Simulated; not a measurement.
# LaRuSi (LaSiRu-type): exact exchange against the cheap answer

Aim: see how the gap and pressure of LaRuSi (LaSiRu-type) move with the amount and range of exact exchange, and what each run costs.

Computed with an electronic-structure code (DFT at several levels, plane waves, PAW, unless a step's input says otherwise).

1 further run of the same task is left out (set aside as unsound or not needed).

**1. The structure to begin with**

Symmetry: P4/nmm, No. 129, tetragonal system. Conventional cell: a = 4.234 Å, b = 4.234 Å, c = 7.002 Å, α = 90.00°, β = 90.00°, γ = 90.00°. La (site symmetry 4mm) has 4 Ru at 3.09 Å and 6 Si at 3.17 to 3.56 Å as nearest neighbours. Around Si (site symmetry 4mm) lie 4 Ru at 2.43 Å and 6 La at 3.17 to 3.56 Å. Around Ru (site symmetry -4m2) lie 4 Si at 2.43 Å.

Coordinates:

```cif
data_structure
_symmetry_space_group_name_H-M 'P 1'
_symmetry_Int_Tables_number 1
_cell_length_a 4.2338
_cell_length_b 4.2338
_cell_length_c 7.0021
_cell_angle_alpha 90.000
_cell_angle_beta 90.000
_cell_angle_gamma 90.000
_cell_volume 125.51
loop_
_atom_site_label
_atom_site_type_symbol
_atom_site_fract_x
_atom_site_fract_y
_atom_site_fract_z
_atom_site_occupancy
La1 La 0.50000 0.00000 0.67882 1
La2 La 0.00000 0.50000 0.32118 1
Si1 Si 0.50000 0.00000 0.17022 1
Si2 Si 0.00000 0.50000 0.82978 1
Ru1 Ru 0.00000 0.00000 0.00000 1
Ru2 Ru 0.50000 0.50000 0.00000 1
```

An earlier run on this cell at PBE gave 2.43 GPa at 20.918 Å³/atom (6×6×4 mesh), no gap.

The cell stays fixed from here on.

Levels to run, all on a 4×4×4 mesh: PBE; ωPBEh; PBE0 form (fraction 0.35); PBE0 form (fraction 0.15). Hardware: 8 threads of Arm Neoverse V2, shared host.

**2. PBE**

The input, input.yaml:

```yaml
crystal:
  lattice:
    - [4.2337506854, 0.0, 0.0]
    - [0.0, 4.2337506854, 0.0]
    - [0.0, 0.0, 7.0021359383]
  atoms:
    - { symbol: La, position: [0.5, 0.0, 0.678820039] }
    - { symbol: La, position: [0.0, 0.5, 0.321179961] }
    - { symbol: Si, position: [0.5, 0.0, 0.1702248609] }
    - { symbol: Si, position: [0.0, 0.5, 0.8297751391] }
    - { symbol: Ru, position: [0.0, 0.0, 0.0] }
    - { symbol: Ru, position: [0.5, 0.5, 0.0] }
basis:
  ecutwfc: 420
  ecutrho_ratio: 4
kpoints:
  mp_grid: { grid: [4, 4, 4] }
hamiltonian:
  xc: pbe
scf:
  occupations: { method: gaussian, width: 0.05 }
output:
  forces: true
  stress: true
  eigenvalues: true
  populations: true
  hubbard: { sites: [{ species: La, l: f }] }
  write_density: true
  write_potential: true
  elf: true
  volumetric_format: npy
```

Run with:

```
dft run input.yaml --threads 8 --pin off --max-ram 12288MiB --backend cpu --events-out ev --progress --plain --runs-dir out
```

The log of the run (excerpt; [...] marks lines left out):

```text
Warning: RAYON_NUM_THREADS=8 ignored (pool sized by the plan → 8); use --threads N
La: projections on atomic orbitals take those of the free atom [Kr 4d10] 4f0 5s2 5p6 5d1 6s2, of charge +0.00 (hamiltonian.pseudopotentials.projection_atoms); the dataset's partial waves leave at most 1.9e-5 of an orbital's norm unspanned inside its sphere
[...]
Pseudopotentials: kind: paw
Pseudopotential: La, paw, valence charge 11, recommended cutoff 420 eV (normal), La.paw
Pseudopotential: Si, paw, valence charge 4, recommended cutoff 420 eV (normal), Si.paw
Pseudopotential: Ru, paw, valence charge 16, recommended cutoff 420 eV (normal), Ru.paw
Functional definition: PBE
[...]
Crystal: 6 atoms, lattice volume = 125.511 Å³
[...]
  P = ⅓ Tr σ = 2.3832 GPa (23.832 kbar)
--- Band table (eV; the first three rows and the last of 18) ---
[...]
--- Löwdin populations: 6 sites ---
  site symbol       q [e]
     0     La     10.8815
     1     La     10.8815
     2     Si      4.0515
     3     Si      4.0515
     4     Ru     15.9180
     5     Ru     15.9180
  spilling = 0.004807 (of n_electrons = 62.000000)
--- Occupation matrices: 2 shells (Löwdin-built; ε = 2.00e-2, provisional) ---
  La0 f_4F: site group C4v (4mm)
  La0 f_4F -      Tr n = 0.1039  λ = 0.013 0.013 0.014 0.014 0.016 0.016 0.018  [7× z3 0.14 E(0.57)]
  La1 f_4F: site group C4v (4mm)
  La1 f_4F -      Tr n = 0.1039  λ = 0.013 0.013 0.014 0.014 0.016 0.016 0.018  [7× z3 0.14 E(0.57)]
  Tr n, λ and their labels are of the run-group-symmetrised matrices; stabiliser: 32 of 32 elements of G0×{1,Θ} (closed), max defect 5.6e-17 at τ = 4.2e-3
```

Run time: 1.6 s. Hardware: 8 threads of Arm Neoverse V2, shared host; peak memory 0.6 GiB.

Result: volume 20.918 Å³/atom, pressure 2.38 GPa, a metal on this mesh.

Density in a lattice plane of the grid's cell (edges 4.23 and 7.00 Å, at 0.000 of the third edge), which holds La and Si and Ru.

Ten even steps from ' ' (0.05 e/Å³) to '@' (10.10 e/Å³):
```
%%**--                  --**
--::..                  ..::
                            
              ..            
          ..........        
          ..........        
          ..........        
          ..........        
              ..            
                            
                            
                            
                            
                            
                            
                            
                            
--::..                  ..::
%%**--                  --**
@@%%==..              ..==%%
```
Columns run along the first of these edges and rows up along the second, over one cell in 14 and 20 even steps from the bottom left corner. Atoms in the plane (fractional): La at (0.50, 0.68), Si at (0.50, 0.17), Ru at (0.00, 0.00).

ELF in the same plane.

Ten even steps from '0' (0.04) to '9' (0.88):
```
57632222222367
65422100012245
22221223221222
33213788873123
32127986897212
21149820289411
10159830389510
11048986898401
21014788874101
22101234321012
22111111111112
11234566654321
11247899987421
22358999998532
33468876788643
33467535357643
22357524257532
65446632366445
57634665664367
15742455542475
```
Columns run along the first of these edges and rows up along the second, over one cell in 14 and 20 even steps from the bottom left corner. Atoms in the plane (fractional): La at (0.50, 0.68), Si at (0.50, 0.17), Ru at (0.00, 0.00).

Both are smooth fields of the valence electrons: close to the nuclei they are not physical.

Maxima of ELF outside the ion cores: 0.90 beside Si, off the lines to its neighbours, 1.1 Å from Si.

[end of part 1 of 4]
